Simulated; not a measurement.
# EuAl4RhSi2 (P4/mmm): probes of nuclei, edges and cores, part 2 of 2

Aim: for EuAl4RhSi2 (P4/mmm) in the cell below, make these runs: field gradients and densities at the nuclei; the cell as listed in the source, atoms relaxed.

DFT PBE+U (U_eff = 6 eV on Eu 4f), scalar-relativistic, plane waves, PAW.

## (3) The cell as listed in the source

input.yaml reads:

```yaml
crystal:
  lattice:
    - [-4.176, 0.0, 0.0]
    - [0.0, 0.0, -8.289]
    - [0.0, -8.352, 0.0]
  atoms:
    - { symbol: Eu, position: [0.0, -0.5, 0.0], spin: 7.58 }
    - { symbol: Al, position: [0.0, -0.1683391435, -0.2500000014] }
    - { symbol: Al, position: [-0.5, -0.1680994596, 0.0] }
    - { symbol: Al, position: [0.0, -0.8316608565, -0.2500000014] }
    - { symbol: Al, position: [-0.5, -0.8319005404, 0.0] }
    - { symbol: Si, position: [-0.5, -0.3570864433, -0.2499999998] }
    - { symbol: Si, position: [-0.5, -0.6429135567, -0.2499999998] }
    - { symbol: Rh, position: [0.0, 0.0, 0.0] }
    - { symbol: Eu, position: [0.0, -0.5, 0.5], spin: -7.58 }
    - { symbol: Al, position: [0.0, -0.1683391435, 0.2500000014] }
    - { symbol: Al, position: [-0.5, -0.1680994553, 0.5] }
    - { symbol: Al, position: [0.0, -0.8316608565, 0.2500000014] }
    - { symbol: Al, position: [-0.5, -0.8319005447, 0.5] }
    - { symbol: Si, position: [-0.5, -0.3570864433, 0.2499999998] }
    - { symbol: Si, position: [-0.5, -0.6429135567, 0.2499999998] }
    - { symbol: Rh, position: [0.0, 0.0, 0.5] }
basis:
  ecutwfc: 420
  ecutrho_ratio: 4
kpoints:
  mp_grid: { grid: [8, 4, 4] }
hamiltonian:
  xc: pbe
  hubbard:
    sites:
      - { species: Eu, l: f, u_eff: 6.0, starting_ns: start.occupation_matrices }
    ns_hold: { iters: 6 }
scf:
  occupations: { method: gaussian, width: 0.05 }
  lower_state_search: "off"
output:
  forces: true
  stress: true
  eigenvalues: true
  populations: true
  efg:
    contact_densities: true
    quadrupole_moments_barn: { Al: 0.1466, Eu: 0.903 }
magnetization:
  spin_polarized: true
relax:
  f_tol: 0.01
  max_steps: 40
```

The open shells start from the occupation matrices of the run at the neighbouring geometry (file start.occupation_matrices).

On the command line:

```console
$ dft run input.yaml --threads 4 --pin off --max-ram 10240MiB --backend cpu --events-out ev --progress --plain --runs-dir out
```

What it wrote:

```text
[... 1 line left out ...]
Warning: RAYON_NUM_THREADS=4 ignored (pool sized by the plan → 4); use --threads N
Eu: projections on atomic orbitals take those of the free atom [Kr 4d10] 4f7 5s2 5p6 5d0 6s2, of charge +0.00 (hamiltonian.pseudopotentials.projection_atoms); the dataset's partial waves leave at most 1.0e-3 of an orbital's norm unspanned inside its sphere
Al: projections on atomic orbitals take those of the free atom [Ne] 3s2 3p1, of charge +0.00 (hamiltonian.pseudopotentials.projection_atoms); the dataset's partial waves leave at most 3.3e-8 of an orbital's norm unspanned inside its sphere
Si: projections on atomic orbitals take those of the free atom [Ne] 3s2 3p2, of charge +0.00 (hamiltonian.pseudopotentials.projection_atoms); the dataset's partial waves leave at most 6.1e-8 of an orbital's norm unspanned inside its sphere
Rh: projections on atomic orbitals take those of the free atom [Ar 3d10] 4s2 4p6 4d8 5s1, of charge +0.00 (hamiltonian.pseudopotentials.projection_atoms); the dataset's partial waves leave at most 8.9e-6 of an orbital's norm unspanned inside its sphere
hamiltonian.hubbard.sites[].starting_ns: atoms 0, 8 take their starting occupation matrices from start.occupation_matrices, whose run converged (SHA-256 )
Rh, Eu: output.efg is read without spin–orbit coupling, which moves field gradients at and beside such atoms by some per cent and up to a factor of two; PAW files take it under magnetization.noncollinear and magnetization.spin_orbit
[... 11 set-up lines as earlier in the session ...]
Crystal: 16 atoms, lattice volume = 289.103 Å³
Basis set: ecut = 420 eV, 5621 PW (Γ), exchange–correlation on 60×120×120 points (8 copies of the dense FFT grid, shifted against one another)
Bands: 78, of which v1, the nominal top of the filled ones, is band 54 counted from 1 (53 counted from 0)
[... 2 set-up lines as earlier in the session ...]
Magnetic group: BNS 47.254 (UNI 352), of the structure as read, at distance tolerance 6.6e-5 Å
k-points: 45 of 128
[... 9 set-up lines as earlier in the session ...]
Initial density: superposition of atomic densities (chi_scale 0.1, normalization cell, long waves kept (reshape's long-wave potential 0.42 eV rms))
Starting moments: Σ|m| = 15.16 μB on 2 of 16 sites
Starting magnetic order: antiferromagnet; a translation exchanges its spin sublattices: spin-degenerate at every k-point
[... 2 set-up lines as earlier in the session ...]
WARN: the translation (0, 0, 0.5) carries every atom to within crystal.symmetry.tolerance of an atom of its element with the starting moment reversed, but both spin channels are solved: site 2 translated lies 4.30e-9 (fractional; 3.56e-8 Å) from site 10 (counted from 0 in this solve's list of atoms, which can differ from the deck's where the deck declares a space group, asks for a supercell or sets defects), and one channel is solved only where every such distance is under 5.68e-14 (fractional). A two-channel solve makes about twice the Hamiltonian applications of a one-channel solve. Where the deck types every atom, coordinates typed digit for digit as the partner's plus the translation, between 0 and 1 (0.2553 and 0.7553), lie under that distance; relaxed ones, or ones converted from Cartesian, may not. crystal.symmetry.spin_inversion_symmetry: false solves both channels without this notice (see the input reference for what else it changes)
SCF iter   1: F=—  HF=-37198.476219 eV  |F-HF|=—  |Δ(HF+E_count)|=         —  Δρ=1.56e-1 (↑1.56e-1 ↓1.56e-1)  dr2=1.44e2  dr2_m=5.31e1  M=0.000 μB ∫|m|=15.886 μB  β_m=1.00  ethr=3.10e-3  ⟨swp⟩=6.1  Hψ=30320  notcnv=0  defer=221
preconditioner: auto → Kerker (q_TF=auto, 2.315 Å⁻¹)  [metal: Δε(μ)=0.005 eV  Ē_g=7.730 eV  σ=0.050 eV  W_gap=0.06  n_scr=70 (ndim 8)  ℏωp=19.8 eV  f_vac=0.000  D(μ)=8.74/eV (n_scr^D=70)]
spin=Collinear: Kerker preconditioning applied to the charge; magnetization (m = ρ↑ − ρ↓) channel mixes plain (no charge-response kernel on spin).
SCF iter   2: F=—  HF=-37177.888952 eV  |F-HF|=—  |Δ(HF+E_count)|=    2.06e1  Δρ=2.89e-2 (↑2.89e-2 ↓2.89e-2)  dr2=1.33e1  dr2_m=1.28e0  M=0.000 μB ∫|m|=14.887 μB  β_m=1.00  ethr=3.10e-3  ⟨swp⟩=4.0  Hψ=18853  notcnv=0  defer=1476
SCF iter   3: F=—  HF=-37181.721284 eV  |F-HF|=—  |Δ(HF+E_count)|=    3.83e0  Δρ=1.46e-2 (↑1.46e-2 ↓1.46e-2)  dr2=7.80e0  dr2_m=9.54e-2  M=0.000 μB ∫|m|=14.640 μB  β_m=1.00  ethr=3.10e-3  ⟨swp⟩=2.2  Hψ=8672  notcnv=0  defer=1520
SCF iter   4: F=—  HF=-37185.208458 eV  |F-HF|=—  |Δ(HF+E_count)|=    3.49e0  Δρ=1.01e-2 (↑1.01e-2 ↓1.01e-2)  dr2=5.92e-1  dr2_m=1.33e-1  M=-0.000 μB ∫|m|=14.374 μB  β_m=0.30  ethr=3.10e-3  ⟨swp⟩=3.1  Hψ=13419  notcnv=0  defer=1538
SCF iter   5: F=—  HF=-37188.089323 eV  |F-HF|=—  |Δ(HF+E_count)|=    2.88e0  Δρ=3.39e-3 (↑3.39e-3 ↓3.39e-3)  dr2=3.24e-1  dr2_m=9.26e-3  M=-0.000 μB ∫|m|=14.448 μB  β_m=1.00  ethr=5.48e-4  ⟨swp⟩=2.1  Hψ=12776  notcnv=0  defer=1542
SCF iter   6: F=—  HF=-37189.290491 eV  |F-HF|=—  |Δ(HF+E_count)|=    1.20e0  Δρ=2.82e-3 (↑2.82e-3 ↓2.82e-3)  dr2=5.79e-2  dr2_m=9.76e-3  M=-0.000 μB ∫|m|=14.384 μB  β_m=0.30  ethr=3.00e-4  ⟨swp⟩=3.0  Hψ=11337  notcnv=0  defer=1546
SCF iter   7: F=—  HF=-37190.006634 eV  |F-HF|=—  |Δ(HF+E_count)|=   7.16e-1  Δρ=1.42e-3 (↑1.42e-3 ↓1.42e-3)  dr2=6.44e-3  dr2_m=3.95e-3  M=-0.000 μB ∫|m|=14.379 μB  β_m=0.30  ethr=5.36e-5  ⟨swp⟩=2.1  Hψ=12961  notcnv=0  defer=1546
Mixer restart at iter 7: flushing history
SCF iter   8: F=—  HF=-37190.267643 eV  |F-HF|=—  |Δ(HF+E_count)|=         —  Δρ=1.36e-3 (↑1.36e-3 ↓1.36e-3)  dr2=3.29e-3  dr2_m=4.39e-3  M=-0.000 μB ∫|m|=14.376 μB  β_m=0.30  ethr=5.96e-6  ⟨swp⟩=2.0  Hψ=9966  notcnv=0  defer=1546
Mixer restart at iter 8: flushing history
spin-set hold released at iteration 8 (site moments contracting): the magnetisation degrees of freedom join the quasi-Newton model from the next iteration; the mixer history was flushed
SCF iter   9: F=—  HF=-37190.387382 eV  |F-HF|=—  |Δ(HF+E_count)|=   1.20e-1  Δρ=1.12e-3 (↑1.12e-3 ↓1.12e-3)  dr2=2.41e-3  dr2_m=2.85e-3  M=-0.000 μB ∫|m|=14.378 μB  β_m=0.65  ethr=3.05e-6  ⟨swp⟩=2.0  Hψ=9012  notcnv=0  defer=1546
SCF iter  10: F=—  HF=-37190.510054 eV  |F-HF|=—  |Δ(HF+E_count)|=   1.23e-1  Δρ=7.76e-4 (↑7.76e-4 ↓7.76e-4)  dr2=1.60e-3  dr2_m=1.20e-3  M=-0.000 μB ∫|m|=14.373 μB  β_m=0.56  ethr=2.23e-6  ⟨swp⟩=3.0  Hψ=11316  notcnv=0  defer=1546
SCF iter  11: F=—  HF=-37190.509303 eV  |F-HF|=—  |Δ(HF+E_count)|=   7.51e-4  Δρ=2.61e-4 (↑2.61e-4 ↓2.61e-4)  dr2=2.69e-4  dr2_m=1.57e-4  M=-0.000 μB ∫|m|=14.378 μB  β_m=0.75  ethr=1.48e-6  ⟨swp⟩=2.0  Hψ=9578  notcnv=0  defer=1546
SCF iter  12: F=—  HF=-37190.509494 eV  |F-HF|=—  |Δ(HF+E_count)|=   1.91e-4  Δρ=9.96e-5 (↑9.96e-5 ↓9.96e-5)  dr2=8.39e-5  dr2_m=1.78e-5  M=-0.000 μB ∫|m|=14.378 μB  β_m=0.87  ethr=2.49e-7  ⟨swp⟩=2.0  Hψ=9512  notcnv=0  defer=1546
SCF iter  13: F=—  HF=-37190.509512 eV  |F-HF|=—  |Δ(HF+E_count)|=   1.77e-5  Δρ=5.68e-5 (↑5.68e-5 ↓5.68e-5)  dr2=7.09e-5  dr2_m=5.19e-7  M=0.000 μB ∫|m|=14.379 μB  β_m=0.75  ethr=7.77e-8  ⟨swp⟩=2.1  Hψ=9483  notcnv=0  defer=1546
SCF iter  14: F=—  HF=-37190.509506 eV  |F-HF|=—  |Δ(HF+E_count)|=   5.28e-6  Δρ=2.19e-5 (↑2.19e-5 ↓2.19e-5)  dr2=9.74e-6  dr2_m=5.45e-7  M=-0.000 μB ∫|m|=14.379 μB  β_m=0.87  ethr=6.57e-8  ⟨swp⟩=2.0  Hψ=7828  notcnv=0  defer=1546
SCF iter  15: F=-37190.509507 eV  HF=-37190.509507 eV  |F-HF|=2.34e-7  |Δ(HF+E_count)|=   1.10e-6  Δρ=4.84e-6 (↑4.84e-6 ↓4.82e-6)  dr2=3.50e-7  dr2_m=2.45e-8  M=0.000 μB ∫|m|=14.379 μB  ethr=2.31e-9  ⟨swp⟩=19.7  Hψ=56977  notcnv=0
SCF 1 converged in 15 iterations: F = -37190.509507 eV  dr2 = 3.50e-7
relax step   1: F+E_penalty+E_count = -37190.50950722 eV  Δ(F+E_penalty+E_count) = +0.000e0 eV  max|allowed force component| = 3.520e-2 eV/Å  Δτ_max = 0.0000 Å  (15 SCF iters, dr2 threshold 2.50e-6 eV, accepted)
[... 18 lines left out ...]
relax step   2: F+E_penalty+E_count = -37190.51006409 eV  Δ(F+E_penalty+E_count) = -5.569e-4 eV  max|allowed force component| = 1.304e-2 eV/Å  Δτ_max = 0.0039 Å  (9 SCF iters, accepted)
[... 11 lines left out ...]
relax step   3: F+E_penalty+E_count = -37190.51008750 eV  Δ(F+E_penalty+E_count) = -2.341e-5 eV  max|allowed force component| = 2.794e-3 eV/Å  Δτ_max = 0.0005 Å  (7 SCF iters, accepted)
SCF converged after 7 iterations
Stability not checked: this state was not tested for a lower state beside it, because at the end of the SCF the Hubbard occupations were still held fixed (held_rows; see scf.lower_state_search)
Magnetization: 0.0000 μB (54.0000 up, 54.0000 down)
Absolute magnetization: 14.3836 μB (∫|ρ↑−ρ↓|, with the PAW one-centre terms)
Spin contamination: 7.0512 ħ² per cell (⟨S²⟩ above its minimum at these occupations)
Per-site moments (μB) at R_I (Å): [(6.884862278675135, 1.3120548953211646), (-2.62056988192521e-10, 1.0366162526423697), (-0.002627215612596214, 1.0362875715435984), (-2.620571068415979e-10, 1.03661625264237), (-0.0026272156125959983, 1.0362875715435986), (-5.221776440296214e-10, 0.9753208051665073), (-5.22177801608668e-10, 0.9753208051665073), (0.010341754068658391, 1.0362875715435984), (-6.884862244525518, 1.3120548952536584), (-2.620571506253732e-10, 1.0366162526423688), (0.002627215158567973, 1.0362875704946235), (-2.6205750234751754e-10, 1.036616252642369), (0.002627215158567422, 1.0362875704946237), (-5.221780320900792e-10, 0.9753208051665073), (-5.22177941223178e-10, 0.9753208051665073), (-0.010341754642192601, 1.0362875704946235)]
Free energy (F): -37190.510088 eV
Harris-Foulkes:  -37190.510088 eV  (|F-HF|=5.82e-11)
Internal energy: -37190.503584 eV  (E = F + TS)
E sigma→0 (E₀):  -37190.506836 eV
Entropy (-TS):   -0.006504 eV (-0.406 meV/atom)
Fermi energy:    10.409115 eV
--- Per-component energies (eV) ---
  E_band       = -420.681123
  E_kinetic    = 2210.024707
  E_local      = -10483.517062  (includes V_loc(G=0)·N_el)
  E_nonlocal   = 1843.759679
  E_hartree    = 4236.445857
  E_xc         = -1344.904423
  E_vxc        = -1392.536934  (∫ρ·V_xc dr)
  E_hubbard    = 0.470334  (on-site DFT+U / exact-exchange correction)
  E_vhub       = -40.766999  (the Hubbard potential's part of the band-sum identity)
  E_paw        = -25743.051190  (= ΣΔE_a)
  E_vpaw       = -1030.537079  (= ΣTr[D̂ρ^β])
  E_aug_tail   = 0.001766  (compensation charges beyond the density's cutoff)
  E_ewald      = -7909.733252
  E_smearing   = -0.006504  (= −TS)
  E_closure    = 0.000000  (closes the sum)
  Σ components = -37190.510088   (vs F -37190.510088, Δ=0.00e0)
  E_U(N_0), held occupations = 0.470116563 eV
--- Specified on-site occupations, and those of the state reported ---
  electrons in the specified blocks: 13.9067 specified, 13.9024 found
  site 8 (l=f) ↓: largest change of an orbital's occupation 0.0007; electrons 6.9386 specified, 6.9361 found; spectral distance 0.0011
  site 0 (l=f) ↑: largest change of an orbital's occupation 0.0007; electrons 6.9386 specified, 6.9361 found; spectral distance 0.0011
  site 0 (l=f) ↓: largest change of an orbital's occupation 0.0001; electrons 0.0147 specified, 0.0151 found; spectral distance 0.0002
  site 8 (l=f) ↑: largest change of an orbital's occupation 0.0001; electrons 0.0147 specified, 0.0151 found; spectral distance 0.0002
--- Forces (eV/Å), atoms counted from 1 ---
  atom   1  Eu    -0.00000000     0.00000000     0.00000000
  atom   2  Al     0.00000000    -0.00000002    -0.00080463
  atom   3  Al     0.00000000     0.00000000    -0.00069328
  atom   4  Al    -0.00000000    -0.00000002     0.00080463
  atom   5  Al     0.00000000     0.00000000     0.00069328
  atom   6  Si    -0.00000000     0.00000001     0.00279372
  atom   7  Si    -0.00000000     0.00000001    -0.00279372
  atom   8  Rh    -0.00000000     0.00000000     0.00000000
  atom   9  Eu     0.00000000     0.00000000     0.00000000
  atom  10  Al     0.00000000     0.00000002    -0.00080463
  atom  11  Al     0.00000000     0.00000000    -0.00069324
  atom  12  Al    -0.00000000     0.00000002     0.00080463
  atom  13  Al     0.00000000     0.00000000     0.00069324
  atom  14  Si    -0.00000000    -0.00000001     0.00279372
  atom  15  Si    -0.00000000    -0.00000001    -0.00279372
  atom  16  Rh    -0.00000000     0.00000000     0.00000000
  max |Σ_I F_I| component: 4.34e-17 eV/Å
--- Stress (GPa, compression-positive) ---
        1.364043       0.000000       0.000000
        0.000000       1.276190       0.000000
        0.000000       0.000000       0.895962
  P = ⅓ Tr σ = 1.1787 GPa (11.787 kbar)
--- PAW observables at the nuclei: V_zz in 10²¹ V/m², potentials from the cell's mean, atoms counted from 1 ---
  atom   1  Eu V_zz =    +6.443484   η = 0.0384   by run symmetry: allowed   C_q = +140.6899 MHz
            electrostatic potential = -11497.800367 V   contact ρ = 3677729.162508 e/Å³   contact ρ_s (e/Å³): all electrons +6.659015, valence +66.603744
  atom   2  Al V_zz =    +2.361254   η = 0.7847   by run symmetry: allowed   C_q = +8.3701 MHz
            electrostatic potential = -1232.016231 V   contact ρ = 10084.909988 e/Å³   contact ρ_s (e/Å³): all electrons -0.000000, valence -0.000000
  atom   3  Al V_zz =    +2.363061   η = 0.8050   by run symmetry: allowed   C_q = +8.3765 MHz
            electrostatic potential = -1232.016729 V   contact ρ = 10084.918954 e/Å³   contact ρ_s (e/Å³): all electrons -0.034603, valence -0.034159
  atom   4  Al V_zz =    +2.361254   η = 0.7847   by run symmetry: allowed   C_q = +8.3701 MHz
            electrostatic potential = -1232.016231 V   contact ρ = 10084.909988 e/Å³   contact ρ_s (e/Å³): all electrons -0.000000, valence -0.000000
  atom   5  Al V_zz =    +2.363061   η = 0.8050   by run symmetry: allowed   C_q = +8.3765 MHz
            electrostatic potential = -1232.016729 V   contact ρ = 10084.918954 e/Å³   contact ρ_s (e/Å³): all electrons -0.034603, valence -0.034159
  atom   6  Si V_zz =    +1.029528   η = 0.0245   by run symmetry: allowed
            electrostatic potential = -1362.970895 V   contact ρ = 12811.646866 e/Å³   contact ρ_s (e/Å³): all electrons +0.000000, valence +0.000000
  atom   7  Si V_zz =    +1.029528   η = 0.0245   by run symmetry: allowed
            electrostatic potential = -1362.970895 V   contact ρ = 12811.646866 e/Å³   contact ρ_s (e/Å³): all electrons +0.000000, valence +0.000000
  atom   8  Rh V_zz =    -2.242595   η = 0.0603   by run symmetry: allowed
            electrostatic potential = -7017.734613 V   contact ρ = 789896.147964 e/Å³   contact ρ_s (e/Å³): all electrons +0.087515, valence +0.109618
  atom   9  Eu V_zz =    +6.443483   η = 0.0384   by run symmetry: allowed   C_q = +140.6899 MHz
            electrostatic potential = -11497.800365 V   contact ρ = 3677729.162527 e/Å³   contact ρ_s (e/Å³): all electrons -6.659012, valence -66.603744
  atom  10  Al V_zz =    +2.361254   η = 0.7847   by run symmetry: allowed   C_q = +8.3701 MHz
            electrostatic potential = -1232.016231 V   contact ρ = 10084.909988 e/Å³   contact ρ_s (e/Å³): all electrons -0.000000, valence -0.000000
  atom  11  Al V_zz =    +2.363061   η = 0.8050   by run symmetry: allowed   C_q = +8.3765 MHz
            electrostatic potential = -1232.016729 V   contact ρ = 10084.918954 e/Å³   contact ρ_s (e/Å³): all electrons +0.034603, valence +0.034159
  atom  12  Al V_zz =    +2.361254   η = 0.7847   by run symmetry: allowed   C_q = +8.3701 MHz
            electrostatic potential = -1232.016231 V   contact ρ = 10084.909988 e/Å³   contact ρ_s (e/Å³): all electrons -0.000000, valence -0.000000
  atom  13  Al V_zz =    +2.363061   η = 0.8050   by run symmetry: allowed   C_q = +8.3765 MHz
            electrostatic potential = -1232.016729 V   contact ρ = 10084.918954 e/Å³   contact ρ_s (e/Å³): all electrons +0.034603, valence +0.034159
  atom  14  Si V_zz =    +1.029528   η = 0.0245   by run symmetry: allowed
            electrostatic potential = -1362.970895 V   contact ρ = 12811.646866 e/Å³   contact ρ_s (e/Å³): all electrons +0.000000, valence +0.000000
  atom  15  Si V_zz =    +1.029528   η = 0.0245   by run symmetry: allowed
            electrostatic potential = -1362.970895 V   contact ρ = 12811.646866 e/Å³   contact ρ_s (e/Å³): all electrons +0.000000, valence +0.000000
  atom  16  Rh V_zz =    -2.242595   η = 0.0603   by run symmetry: allowed
            electrostatic potential = -7017.734614 V   contact ρ = 789896.147960 e/Å³   contact ρ_s (e/Å³): all electrons -0.087513, valence -0.109618
--- Band table (eV; the first three rows and the last of 90) ---
[... 4 lines left out ...]
Occupation matrices written to <dir>
--- Relaxed structure (3 steps of the walk, 3 accepted, 0 SCFs on fresh bases) ---
  F+E_penalty+E_count = -37190.51008750 eV   max|allowed force component| = 2.794e-3 eV/Å
  atoms:
    - { symbol: Eu, position: [3.603047818612375e-37, -0.49999999999999994, -1.2379978037491433e-26] }
    - { symbol: Al, position: [3.603047818612375e-37, -0.1687032778754186, -0.25000000038182885] }
    - { symbol: Al, position: [-0.49999999999999994, -0.16853046658326265, -1.2379978037491433e-26] }
    - { symbol: Al, position: [3.603047818612375e-37, -0.8312967221245813, -0.25000000038182885] }
    - { symbol: Al, position: [-0.49999999999999994, -0.8314695334167372, -1.2379978037491433e-26] }
    - { symbol: Si, position: [-0.49999999999999994, -0.3573763980497692, -0.25000000001492434] }
    - { symbol: Si, position: [-0.49999999999999994, -0.6426236019502308, -0.25000000001492434] }
    - { symbol: Rh, position: [-5.4045717279185624e-36, 2.0437518331627467e-21, -1.2379978037491433e-26] }
    - { symbol: Eu, position: [3.603047818612375e-37, -0.49999999999999994, 0.49999999999999994] }
    - { symbol: Al, position: [3.603047818612375e-37, -0.1687032778754186, 0.25000000038182885] }
    - { symbol: Al, position: [-0.49999999999999994, -0.16853046603154773, 0.49999999999999994] }
    - { symbol: Al, position: [3.603047818612375e-37, -0.8312967221245813, 0.25000000038182885] }
    - { symbol: Al, position: [-0.49999999999999994, -0.8314695339684522, 0.49999999999999994] }
    - { symbol: Si, position: [-0.49999999999999994, -0.3573763980497692, 0.25000000001492434] }
    - { symbol: Si, position: [-0.49999999999999994, -0.6426236019502308, 0.25000000001492434] }
    - { symbol: Rh, position: [3.603047818612375e-37, 2.0437518331627467e-21, 0.49999999999999994] }
--- Löwdin populations: 16 sites ---
  site symbol       q [e]    m [muB]
     0     Eu     17.0094     7.1009
     1     Al      2.8596    -0.0000
     2     Al      2.8595    -0.0058
     3     Al      2.8596    -0.0000
     4     Al      2.8595    -0.0058
     5     Si      4.1054    -0.0000
     6     Si      4.1054    -0.0000
     7     Rh     17.0372     0.0100
     8     Eu     17.0094    -7.1009
     9     Al      2.8596    -0.0000
    10     Al      2.8595     0.0058
    11     Al      2.8596    -0.0000
    12     Al      2.8595     0.0058
    13     Si      4.1054    -0.0000
    14     Si      4.1054    -0.0000
    15     Rh     17.0372    -0.0100
  spilling = 0.005637 (of n_electrons = 108.000000)
```

It took 87 s on 4 threads of Intel Xeon 6975P-C (Granite Rapids), shared host; peak memory 2.5 GiB.

How the relaxation went:

| step | energy from step 1 (meV/atom) | largest force component (eV/Å) |
| --- | --- | --- |
| 1 | 0.0 | 0.035 |
| 2 | 0.0 | 0.013 |
| 3 | 0.0 | 0.003 |

Step 1 is the start. The run keeps the 8 symmetry operations that it found, so it can't reach a distortion that breaks them.

This gives: volume 18.069 Å³/atom, pressure 1.18 GPa, a metal on this mesh, moments in the atoms' spheres Eu 6.88, -6.88 μB.

| site | Vzz (10²¹ V/m²) | η | isotope | CQ (MHz) |
| --- | --- | --- | --- | --- |
| Eu1 | 6.443 | 0.04 | 151Eu | 140.69 |
| Al2 | 2.361 | 0.78 | 27Al | 8.37 |
| Al3 | 2.363 | 0.81 | 27Al | 8.38 |
| Al4 | 2.361 | 0.78 | 27Al | 8.37 |
| Al5 | 2.363 | 0.81 | 27Al | 8.38 |
| Si6 | 1.030 | 0.02 | - | - |
| Si7 | 1.030 | 0.02 | - | - |
| Rh8 | -2.243 | 0.06 | - | - |
| Eu9 | 6.443 | 0.04 | 151Eu | 140.69 |
| Al10 | 2.361 | 0.78 | 27Al | 8.37 |
| Al11 | 2.363 | 0.81 | 27Al | 8.38 |
| Al12 | 2.361 | 0.78 | 27Al | 8.37 |
| Al13 | 2.363 | 0.81 | 27Al | 8.38 |
| Si14 | 1.030 | 0.02 | - | - |
| Si15 | 1.030 | 0.02 | - | - |
| Rh16 | -2.243 | 0.06 | - | - |

## (4) Summary of results

The summary covers parts 1 to 2.

| quantity | value |
| --- | --- |
| largest field gradient | 6.24 × 10²¹ V/m² at Eu1 |
| largest field gradient (listed cell) | 6.44 × 10²¹ V/m² at Eu1 |
| pressure at the listed cell | 1.2 GPa |

In words: At the listed cell this level shows 1.2 GPa: it wants a larger volume, 18.30 against 18.07 Å³/atom. Open d and f shells can converge to several self-consistent states; these numbers belong to the ones reached here. Spin–orbit coupling is left out, though the cell holds Eu; it splits the 4f levels.
